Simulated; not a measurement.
# TiO2: P on a Ti site, part 3 of 4

What does P on a Ti site do to the electrons of TiO2 (Imma host)? The defect is relaxed in a supercell and its densities are compared with the perfect crystal's.

DFT PBE, scalar-relativistic, plane waves, PAW. Earlier steps stand in the parts before.

## (4) The neutral defect

Input file input.yaml:

```yaml
crystal:
  lattice:
    - [0.0, 0.0, 6.574804]
    - [5.94632, -6.574738, 0.0]
    - [5.94632, 6.574738, 0.0]
  atoms:
    - { symbol: P, position: [0.7483530352, 0.5994539295, 0.4000091691], spin: 0.5 }
    - { symbol: Ti, position: [0.2452938641, 0.6286329171, 0.8735971176] }
    - { symbol: Ti, position: [0.2493024146, 0.1253777254, 0.3738836786] }
    - { symbol: Ti, position: [0.7322192578, 0.1257659095, 0.8739322439] }
    - { symbol: Ti, position: [0.256410256, 0.879658321, 0.1211014762] }
    - { symbol: Ti, position: [0.7684667246, 0.8700258004, 0.6295772936] }
    - { symbol: Ti, position: [0.7676886634, 0.3703878826, 0.1294993571] }
    - { symbol: Ti, position: [0.2344793389, 0.3737794318, 0.6267401819] }
    - { symbol: Ti, position: [0.7555262125, -0.004180306, 0.2457996729] }
    - { symbol: Ti, position: [0.2494633874, 0.0013809666, 0.7481394756] }
    - { symbol: Ti, position: [0.2710695443, 0.5065959061, 0.2556942529] }
    - { symbol: Ti, position: [0.7356861394, 0.4997392214, 0.7611359597] }
    - { symbol: Ti, position: [0.2495951039, 0.2564128261, 0.0027094384] }
    - { symbol: Ti, position: [0.7386584017, 0.2385039751, 0.499958769] }
    - { symbol: Ti, position: [0.7521130493, 0.7538593185, 0.0042415365] }
    - { symbol: Ti, position: [0.2732712043, 0.7467640908, 0.4953859546] }
    - { symbol: O, position: [0.054555132, 1.0036756338, 0.2457970347] }
    - { symbol: O, position: [0.5572481425, 0.9957031139, 0.741274954] }
    - { symbol: O, position: [0.5681731584, 0.5182948555, 0.2748448323], spin: 0.5 }
    - { symbol: O, position: [0.0535296151, 0.49807168, 0.7516265221] }
    - { symbol: O, position: [0.7505969199, 0.0257881011, 0.4681586068] }
    - { symbol: O, position: [0.2541722933, 0.0300114517, 0.9696017074] }
    - { symbol: O, position: [0.2474016845, 0.5266444402, 0.4736335706] }
    - { symbol: O, position: [0.7499699967, 0.5316644491, 0.9741532906] }
    - { symbol: O, position: [0.0542636077, 0.7539176037, -0.0036961908] }
    - { symbol: O, position: [0.567389666, 0.7256960488, 0.4826176989], spin: 0.5 }
    - { symbol: O, position: [0.5570718469, 0.2585490822, 0.0040048001] }
    - { symbol: O, position: [0.0534338786, 0.2485255389, 0.5016976547] }
    - { symbol: O, position: [0.7514544714, 0.229429203, 0.2782895045] }
    - { symbol: O, position: [0.2524733473, 0.2222452861, 0.7775875547] }
    - { symbol: O, position: [0.2504723124, 0.7244007114, 0.2757728977] }
    - { symbol: O, position: [0.7517058532, 0.7216013767, 0.7705039036] }
    - { symbol: O, position: [0.2489023783, 0.2838243461, 0.225007098] }
    - { symbol: O, position: [0.7473007302, 0.2804272339, 0.71945503] }
    - { symbol: O, position: [0.7475135263, 0.7878189031, 0.2121323863], spin: 0.5 }
    - { symbol: O, position: [0.247784998, 0.7747464347, 0.7161520655] }
    - { symbol: O, position: [0.2490081642, 0.4780349121, 0.0334808943] }
    - { symbol: O, position: [0.7453273798, 0.4775649911, 0.5225774626], spin: 0.5 }
    - { symbol: O, position: [0.7480467459, 0.9791688419, 0.0207035031] }
    - { symbol: O, position: [0.2492704808, 0.9667171162, 0.5217830571] }
    - { symbol: O, position: [0.9152619886, 0.7262830118, 0.4810153902], spin: 0.5 }
    - { symbol: O, position: [0.4443666483, 0.752635143, 0.995508706] }
    - { symbol: O, position: [0.4451984074, 0.2477735149, 0.5001779767] }
    - { symbol: O, position: [0.9464856669, 0.2541580359, 0.9999583904] }
    - { symbol: O, position: [0.9166333791, 0.5184362331, 0.273857465], spin: 0.5 }
    - { symbol: O, position: [0.4449395164, 0.4995948267, 0.7520673302] }
    - { symbol: O, position: [0.4444672462, 0.0043504332, 0.2471621349] }
    - { symbol: O, position: [0.946573858, 0.0002077496, 0.7459263142] }
magnetization:
  spin_polarized: true
basis:
  ecutwfc: 420
  fft_grid_basis: typed
kpoints:
  mp_grid: { grid: [2, 2, 2] }
hamiltonian:
  xc: pbe
  pseudopotentials: { kind: paw }
scf:
  occupations: { method: gaussian, width: 0.05 }
output:
  forces: true
  stress: false
  eigenvalues: true
  bader: true
  write_density: true
  volumetric_format: npy
  populations: true
```

Run with:

```bash
$ dft run input.yaml --threads 4 --pin off --max-ram 10240MiB --backend cpu --events-out ev --progress --plain --runs-dir out
```

What it wrote:

```text
Warning: RAYON_NUM_THREADS=4 ignored (pool sized by the plan → 4); use --threads N
Engine: dft, x86_64-unknown-linux-gnu
Pseudopotentials: kind: paw
Pseudopotential: P, paw, valence charge 5, recommended cutoff 420 eV (normal), P.paw
Pseudopotential: Ti, paw, valence charge 12, recommended cutoff 420 eV (normal), Ti.paw
Pseudopotential: O, paw, valence charge 6, recommended cutoff 420 eV (normal), O.paw
Functional definition: PBE
  parameter kappa = 0.804
  parameter beta = 0.06672455060314922
  exchange = pbe_x(kappa = kappa, mu = beta*pi^2/3)
  correlation = pbe_c(beta = beta)
Crystal: 48 atoms, lattice volume = 514.090 Å³
Basis set: ecut = 420 eV, 10071 PW (Γ), exchange–correlation on 90×120×120 points (8 copies of the dense FFT grid, shifted against one another)
Bands: 239, of which v1, the nominal top of the filled ones, is band 189 counted from 1 (188 counted from 0)
Symmetry: 1 space group operations
Space group: P1 (ITA 1), of the structure as read, at distance tolerance 8.0e-5 Å
Magnetic group: BNS 1.1 (UNI 1), of the structure as read, at distance tolerance 8.0e-5 Å
k-points: 8
Non-local potential: P, projectors of the file, l = 0: 2, l = 1: 2, l = 2: 2
Non-local potential: Ti, projectors of the file, l = 0: 3, l = 1: 2, l = 2: 3, l = 3: 1
Non-local potential: O, projectors of the file, l = 0: 2, l = 1: 2, l = 2: 1
PAW form: soft (Blöchl's): semilocal exchange-correlation on the pseudo side does not see the compensation charge
PAW one-centre angular grid: P, 110 points (default); XC on 64 Gauss nodes
PAW one-centre angular grid: Ti, 590 points (default); XC on 64 Gauss nodes
PAW one-centre angular grid: O, 110 points (default); XC on 64 Gauss nodes
Initial density: superposition of atomic densities (chi_scale 0.1, normalization cell, long waves kept (reshape's long-wave potential 0.42 eV rms))
Starting moments: Σ|m| = 3.5 μB on 7 of 48 sites
Initial wavefunctions: pseudopotential atomic-orbital guess
Functional: x = pbe(κ = 0.804, μ = 0.2195149727645171), c = pbe(β = 0.06672455060314922)
SCF iter   1: F=—  HF=-56475.268883 eV  |F-HF|=—  |Δ(HF+E_count)|=         —  Δρ=4.72e-2 (↑4.72e-2 ↓3.84e-2)  dr2=9.38e1  dr2_m=5.79e-1  M=0.722 μB ∫|m|=1.624 μB  β_m=0.30  ethr=3.10e-3  ⟨swp⟩=5.9  Hψ=14261  notcnv=0  defer=37
Mixer restart at iter 1: flushing history
preconditioner: auto → Kerker (q_TF=auto, 2.591 Å⁻¹)  [metal: Δε(μ)=0.001 eV  Ē_g=9.419 eV  σ=0.050 eV  W_gap=0.01  n_scr=156 (ndim 8)  ℏωp=26.3 eV  f_vac=0.000  D(μ)=25.27/eV (n_scr^D=220)]
spin=Collinear: Kerker preconditioning applied to the charge; magnetization (m = ρ↑ − ρ↓) channel mixes plain (no charge-response kernel on spin).
SCF iter   2: F=—  HF=-56465.186713 eV  |F-HF|=—  |Δ(HF+E_count)|=    1.01e1  Δρ=2.98e-2 (↑2.98e-2 ↓2.55e-2)  dr2=4.00e1  dr2_m=6.08e-1  M=0.012 μB ∫|m|=0.800 μB  β_m=0.49  ethr=3.10e-3  ⟨swp⟩=2.5  Hψ=6056  notcnv=0  defer=650
[... 27 lines left out ...]
SCF iter  30: F=—  HF=-56469.688680 eV  |F-HF|=—  |Δ(HF+E_count)|=  7.93e-10  Δρ=7.98e-7 (↑3.98e-7 ↓7.98e-7)  dr2=8.02e-9  dr2_m=6.25e-10  M=-0.570 μB ∫|m|=0.721 μB  β_m=0.63  ethr=5.74e-12  ⟨swp⟩=2.3  Hψ=7008  notcnv=0
SCF iter  31: F=—  HF=-56469.688680 eV  |F-HF|=—  |Δ(HF+E_count)|=  2.91e-10  Δρ=6.86e-7 (↑4.18e-7 ↓6.86e-7)  dr2=9.93e-9  dr2_m=4.29e-10  M=-0.570 μB ∫|m|=0.721 μB  β_m=0.51  ethr=2.13e-12  ⟨swp⟩=2.0  Hψ=6907  notcnv=0
SCF iter  32: F=-56469.688680 eV  HF=-56469.688680 eV  |F-HF|=9.90e-10  |Δ(HF+E_count)|=  3.86e-10  Δρ=3.09e-7 (↑1.99e-7 ↓3.09e-7)  dr2=1.59e-9  dr2_m=1.06e-10  M=-0.570 μB ∫|m|=0.721 μB  ethr=2.13e-12  ⟨swp⟩=2.0  Hψ=6887  notcnv=0
SCF 1 converged in 32 iterations: F = -56469.688680 eV  dr2 = 1.59e-9
SCF converged after 32 iterations
Magnetization: -0.5702 μB (188.2149 up, 188.7851 down)
Absolute magnetization: 0.7209 μB (∫|ρ↑−ρ↓|, with the PAW one-centre terms)
Spin contamination: 0.0290 ħ² per cell (⟨S²⟩ above its minimum at these occupations)
Per-site moments (μB) at R_I (Å): [(-0.0015952534592426507, 0.6630403038072408), (-0.013997678570396839, 0.7990521057366805), (-0.014584919908759075, 0.806036857110428), (-0.10273632844380132, 0.7967954317767171), (-0.014743070571011476, 0.7990273177725414), (-0.04989461989724397, 0.7748605306511612), (-0.05452029135697263, 0.7745089948569037), (-0.013830835334535201, 0.7838416788961743), (-0.006515865607505463, 0.758553165917901), (-0.041275309283279986, 0.8040777035344229), (-0.025710547676377267, 0.7944488304814947), (-0.006238597887976231, 0.7769729785517847), (-0.04292530693831221, 0.8069578678332747), (-0.006775790837748858, 0.7755700662435432), (-0.006221911454920109, 0.7580147615392233), (-0.025709822387181468, 0.8014263668645205), (0.0013909164284009925, 0.8091140368491629), (0.006068081648253284, 0.8003177292851932), (0.0010639202247191958, 0.7135528721189653), (0.0012883973435035695, 0.7838416788961743), (0.00125357047072444, 0.7755700662435432), (0.0020174885820184603, 0.8062112923116556), (0.0017208045856298923, 0.7955668847665132), (0.0012827254997104136, 0.7769729785517847), (0.0013455168698088397, 0.7990521057366805), (0.0010433449352399559, 0.7192441620623126), (0.006021108907115794, 0.8008719848274718), (0.0013157949254105565, 0.7861422357444983), (0.002277729872485134, 0.7872886993504256), (0.001669611940805831, 0.8040777035344229), (0.0016691276348934784, 0.7944488304814947), (0.002108412570766884, 0.7862735830462108), (0.0018714927300380409, 0.8090256462525274), (0.002250417413984252, 0.8018124019058093), (0.000987897358867416, 0.7580147615392233), (0.0018218071041044442, 0.8064866441759185), (0.0018430653690592702, 0.8069578678332747), (0.00020250052184295225, 0.6630403038072408), (0.003247569333697124, 0.7967954317767171), (0.0017768820870373975, 0.8030754337814915), (0.0012789022118096557, 0.6929971230846781), (0.0013003506053803984, 0.802377946956249), (0.001339807481344447, 0.7966132737881322), (0.005176673992239794, 0.7745089948569037), (0.0014386966704689626, 0.6939039043876737), (0.0012682180052756885, 0.7892308045325885), (0.0013039425580573377, 0.7990273177725414), (0.0047606131001166245, 0.7748605306511612)]
Free energy (F): -56469.688680 eV
Harris-Foulkes:  -56469.688680 eV  (|F-HF|=9.90e-10)
Internal energy: -56469.671658 eV  (E = F + TS)
E sigma→0 (E₀):  -56469.680169 eV
Entropy (-TS):   -0.017022 eV (-0.355 meV/atom)
Fermi energy:    10.534860 eV
--- Per-component energies (eV) ---
  E_band       = -3110.379189
  E_kinetic    = 9756.936868
  E_local      = -24623.121434  (includes V_loc(G=0)·N_el)
  E_nonlocal   = 1603.356943
  E_hartree    = 9360.092421
  E_xc         = -3898.843330
  E_vxc        = -4921.737104  (∫ρ·V_xc dr)
  E_paw        = -21299.217570  (= ΣΔE_a)
  E_vpaw       = -3646.080900  (= ΣTr[D̂ρ^β])
  E_aug_tail   = 0.080807  (compensation charges beyond the density's cutoff)
  E_ewald      = -27368.956364
  E_smearing   = -0.017022  (= −TS)
  E_closure    = -0.000000  (closes the sum)
  Σ components = -56469.688680   (vs F -56469.688680, Δ=0.00e0)
--- Forces (eV/Å), atoms counted from 1 ---
  atom   1  P      0.01991077     0.00125535     0.00408103
  atom   2  Ti     0.01204948     0.00381719    -0.00951017
  atom   3  Ti    -0.01151844     0.01041333    -0.00058002
  atom   4  Ti     0.00808135    -0.00462392     0.03792071
  atom   5  Ti    -0.01069111    -0.00697818     0.02725196
  atom   6  Ti     0.07476193    -0.00114935    -0.01819463
  atom   7  Ti    -0.06337124    -0.00505270    -0.00810148
  atom   8  Ti    -0.00556402     0.02158246    -0.00876444
  atom   9  Ti     0.00489014    -0.01766676     0.00779976
  atom  10  Ti    -0.01177162     0.00514466     0.01900607
  atom  11  Ti    -0.01617584     0.00168208     0.01706063
  atom  12  Ti     0.00119920     0.01027762    -0.00899281
  atom  13  Ti    -0.01923982     0.00475480     0.00809648
  atom  14  Ti     0.00498098     0.01380284    -0.00653911
  atom  15  Ti    -0.00161479    -0.01136568     0.00786740
  atom  16  Ti    -0.00668308     0.00459146     0.00484552
  atom  17  O      0.00287166    -0.00003999    -0.00418937
  atom  18  O     -0.02453497     0.00185520    -0.05890495
  atom  19  O      0.00738009    -0.00398050    -0.01167483
  atom  20  O     -0.00242706    -0.00507111     0.00814628
  atom  21  O      0.00100203    -0.01580594     0.00253982
  atom  22  O      0.00725701     0.01008279    -0.00474566
  atom  23  O      0.00834200    -0.00880187    -0.00433106
  atom  24  O      0.00348388    -0.01197052     0.00007743
  atom  25  O      0.00045920     0.00003687     0.00084129
  atom  26  O     -0.02880485    -0.00091001     0.00581486
  atom  27  O      0.02474210     0.00065657    -0.06290618
  atom  28  O     -0.00061474    -0.00424395     0.01267740
  atom  29  O      0.00018049     0.01835874    -0.00294905
  atom  30  O      0.00502736    -0.02116648    -0.00537614
  atom  31  O      0.00776183     0.00036078    -0.00112291
  atom  32  O     -0.00421996     0.01607112    -0.00484448
  atom  33  O      0.01314976     0.00588417     0.00006269
  atom  34  O     -0.00390682    -0.03935172     0.00421929
  atom  35  O     -0.00002778     0.00422384    -0.00638284
  atom  36  O      0.00248569     0.00868198     0.00645555
  atom  37  O      0.01206936    -0.01243233    -0.00050598
  atom  38  O     -0.00419776     0.00909224     0.00226646
  atom  39  O     -0.00130832     0.04773360     0.00626967
  atom  40  O      0.00229603    -0.01622343     0.00238705
  atom  41  O     -0.02116700    -0.00043205     0.01169022
  atom  42  O      0.00303481    -0.00244365    -0.01050673
  atom  43  O     -0.00064820    -0.00204106    -0.00356389
  atom  44  O      0.04498134     0.00011373     0.03406434
  atom  45  O      0.02141085    -0.00442683    -0.01367666
  atom  46  O      0.00021232    -0.00378490     0.00425627
  atom  47  O     -0.00553474     0.00064427    -0.01250769
  atom  48  O     -0.04997955    -0.00115855     0.03309440
  max |Σ_I F_I| component: 7.85e-5 eV/Å
--- Band table (eV; the first three rows and the last of 16) ---
[... 4 lines left out ...]
--- Löwdin populations: 48 sites ---
  site symbol       q [e]    m [muB]
     0      P      2.9585    -0.0052
     1     Ti     10.6342    -0.0203
     2     Ti     10.6338    -0.0209
     3     Ti     10.6432    -0.1574
     4     Ti     10.6315    -0.0214
     5     Ti     10.6289    -0.0793
     6     Ti     10.6291    -0.0865
     7     Ti     10.6396    -0.0206
     8     Ti     10.6411    -0.0104
     9     Ti     10.6258    -0.0593
    10     Ti     10.6430    -0.0392
    11     Ti     10.6290    -0.0096
    12     Ti     10.6259    -0.0613
    13     Ti     10.6283    -0.0104
    14     Ti     10.6408    -0.0099
    15     Ti     10.6440    -0.0390
    16      O      6.6538     0.0017
    17      O      6.6496     0.0083
    18      O      6.6902     0.0013
    19      O      6.6505     0.0016
    20      O      6.6376     0.0015
    21      O      6.6534     0.0025
    22      O      6.6309     0.0025
    23      O      6.6387     0.0015
    24      O      6.6536     0.0017
    25      O      6.6836     0.0013
    26      O      6.6492     0.0083
    27      O      6.6529     0.0016
    28      O      6.6507     0.0028
    29      O      6.6524     0.0021
    30      O      6.6268     0.0024
    31      O      6.6510     0.0026
    32      O      6.6654     0.0025
    33      O      6.6629     0.0027
    34      O      6.5400     0.0013
    35      O      6.6684     0.0024
    36      O      6.6673     0.0025
    37      O      6.7505     0.0003
    38      O      6.6430     0.0039
    39      O      6.6707     0.0024
    40      O      6.7079     0.0015
    41      O      6.6559     0.0016
    42      O      6.6562     0.0017
    43      O      6.6347     0.0071
    44      O      6.7105     0.0017
    45      O      6.6560     0.0016
    46      O      6.6545     0.0016
    47      O      6.6343     0.0065
  spilling = 0.004032 (of n_electrons = 377.000000)
--- Bader charges: 48 sites ---
  site symbol  charge [e]  shift [e]    m [muB]
     0      P      3.5510     0.0042    -0.0031
     1     Ti      2.2638     0.0033    -0.0178
     2     Ti      2.2638     0.0032    -0.0184
     3     Ti      2.2359     0.0031    -0.1349
     4     Ti      2.2623     0.0032    -0.0188
     5     Ti      2.2471     0.0036    -0.0677
     6     Ti      2.2456     0.0035    -0.0739
     7     Ti      2.2607     0.0035    -0.0180
     8     Ti      2.2601     0.0041    -0.0089
     9     Ti      2.2674     0.0030    -0.0521
    10     Ti      2.2380     0.0037    -0.0335
    11     Ti      2.2739     0.0039    -0.0082
    12     Ti      2.2666     0.0030    -0.0540
    13     Ti      2.2744     0.0038    -0.0089
    14     Ti      2.2606     0.0040    -0.0085
    15     Ti      2.2375     0.0037    -0.0333
    16      O     -1.1472     0.0017     0.0005
    17      O     -1.1472     0.0016    -0.0018
    18      O     -1.2954     0.0002    -0.0010
    19      O     -1.1401     0.0019     0.0005
    20      O     -1.1350     0.0021     0.0005
    21      O     -1.1468     0.0016    -0.0008
    22      O     -1.1276     0.0020    -0.0010
    23      O     -1.1360     0.0021     0.0005
    24      O     -1.1463     0.0017     0.0005
    25      O     -1.2835     0.0003    -0.0009
    26      O     -1.1478     0.0017    -0.0021
    27      O     -1.1426     0.0018     0.0005
    28      O     -1.1417     0.0018     0.0013
    29      O     -1.1474     0.0017    -0.0012
    30      O     -1.1219     0.0019    -0.0010
    31      O     -1.1420     0.0018     0.0012
    32      O     -1.1588     0.0016    -0.0009
    33      O     -1.1540     0.0017     0.0009
    34      O     -1.0121     0.0038     0.0005
    35      O     -1.1618     0.0016    -0.0009
    36      O     -1.1583     0.0016    -0.0008
    37      O     -1.4087     0.0013    -0.0001
    38      O     -1.1396     0.0018     0.0017
    39      O     -1.1616     0.0015    -0.0008
    40      O     -1.3213     0.0003    -0.0011
    41      O     -1.1478     0.0017     0.0004
    42      O     -1.1477     0.0018     0.0004
    43      O     -1.1357     0.0020    -0.0025
    44      O     -1.3239     0.0005    -0.0010
    45      O     -1.1475     0.0017     0.0004
    46      O     -1.1460     0.0017     0.0004
    47      O     -1.1356     0.0020    -0.0026
  estimated error of the sums over rays = 5.2e-4 e
```

Wall time 4.5 min (4 threads of AMD EPYC 7R43 (Zen 3), shared host); peak memory 3.4 GiB.

Spin density, up less down.

Spin density, up less down in a lattice plane of the grid's cell (edges 8.86 and 8.86 Å, at 0.747 of the third edge), which holds P and Ti and O.

Values in 10⁻³ e/Å³, 12 rows by 12 columns:
```
 -0.72 -15 -77.40  -6.28  -0.44  -0.02   0.28   0.29  -0.13  -0.23  -0.31   0.03
 -5.66 -77.56 -12.46  -1.09  -0.02  -0.37  -0.63  -0.15   0.25   0.48  -0.01  -0.61
 -3.56  -6.30  -1.10   2.87   0.63  -0.66  -7.22  -0.74   0.80   2.87  -0.83  -4.07
 -1.83  -0.43  -0.03   0.65   0.50  -0.17  -0.11  -0.16   0.04  -0.44  -9.54 -30.53
 -0.20  -0.02  -0.38  -0.66  -0.18  -0.08   0.21   0  -0.08  -2.56 -35.58  -4.62
  1.72   0.29  -0.65  -7.84  -0.10   0.21  -0.20  -0.04   0.04  -0.44  -2.39  -0.35
  0.56   0.27  -0.16  -0.83  -0.17   0  -0.04  -0.05  -2  -0.10  -0.07   0.01
 -0.38  -0.14   0.27   0.85   0.04  -0.08   0.05  -1.98  -2.99  -0.21   0  -0.34
 -8.06  -0.24   0.51   3.10  -0.48  -2.82  -0.51  -0.09  -0.22   0.88   0.41  -0.62
 -0.77  -0.32  -0.01  -0.90  -9.98 -39.55  -2.66  -0.09   0   0.40   0.38  -0.34
  0.82   0.02  -0.65  -4.54 -34.59  -5.08  -0.39   0.01  -0.33  -0.60  -0.33   0.35
  6.02  -0.73  -5.72  -3.75  -2.08  -0.22   1.83   0.55  -0.34  -7.73  -0.72   0.83
```
Columns run along the first of these edges and rows up along the second, over one cell in 12 and 12 even steps from the bottom left corner. Atoms in the plane (fractional): P at (0.60, 0.40), Ti at (0.13, 0.87), Ti at (0.87, 0.63), Ti at (0.37, 0.13), Ti at (1.00, 0.25), Ti at (0.50, 0.76), Ti at (0.24, 0.50), Ti at (0.75, 0.00), O at (0.03, 0.47), O at (0.53, 0.97), O at (0.23, 0.28), O at (0.72, 0.77), O at (0.28, 0.72), O at (0.79, 0.21), O at (0.48, 0.52), O at (0.98, 0.02).

*What does the spin density show?*

The supercell carries 0.6 μB. The unpaired spin is spread through the supercell, as for a shallow or band-like state: about 25 % lies on the atoms within 3.2 Å of the site, which are 20 % of all atoms.

Density of the defect cell less that of the perfect one in a lattice plane of the grid's cell (edges 8.86 and 8.86 Å, at 0.747 of the third edge), which holds P and Ti and O.

Values in e/Å³, 12 rows by 12 columns:
```
 0.11 -0.30 -0.08  0.00  0.00 -0.03 -0.24  0.10 -0.06 -0.32 -0.01  0.03
-0.01 -0.02  0.12 -0.04 -0.01  0.06  1.10  0.12 -0.17 -0.61 -0.03  0.00
 0.00  0.00 -0.04 -0.47  0.16  0.01 -0.25 -0.20  0.27  0.43  0.04  0.02
-0.01  0.00 -0.01  0.17  0.19 -0.09 -0.77 -0.03  0.06  0.11  0.73 -0.34
-0.07 -0.03  0.06  0.00 -0.09 -0.36 -0.22  0.03  0.02  0.03 -0.28 -1.17
-0.30 -0.25  1.17 -0.22 -0.78 -0.24  0.65  0.36  0.21  0.08 -0.02 -0.03
 0.43  0.10  0.13 -0.17 -0.03  0.03  0.36 -3.99 -4.39  0.02 -0.01  0.02
-0.31 -0.06 -0.17  0.26  0.06  0.02  0.21 -4.40 -3.91 -0.20 -0.06  0.00
-0.07 -0.33 -0.60  0.44  0.11  0.02  0.07  0.01 -0.20 -1.64  0.43  0.32
 0.30 -0.01 -0.03  0.04  0.70 -0.30 -0.03 -0.01 -0.06  0.44  0.93  0.13
-0.35  0.03  0.00  0.02 -0.26 -1.11 -0.03  0.02  0.00  0.35  0.13 -0.35
 1.15  0.11 -0.01  0.00 -0.01 -0.07 -0.28  0.42 -0.28 -0.04  0.28 -0.34
```
Columns run along the first of these edges and rows up along the second, over one cell in 12 and 12 even steps from the bottom left corner. Atoms in the plane (fractional): P at (0.60, 0.40), Ti at (0.13, 0.87), Ti at (0.87, 0.63), Ti at (0.37, 0.13), Ti at (1.00, 0.25), Ti at (0.50, 0.76), Ti at (0.24, 0.50), Ti at (0.75, 0.00), O at (0.03, 0.47), O at (0.53, 0.97), O at (0.23, 0.28), O at (0.72, 0.77), O at (0.28, 0.72), O at (0.79, 0.21), O at (0.48, 0.52), O at (0.98, 0.02).

[end of part 3 of 4]
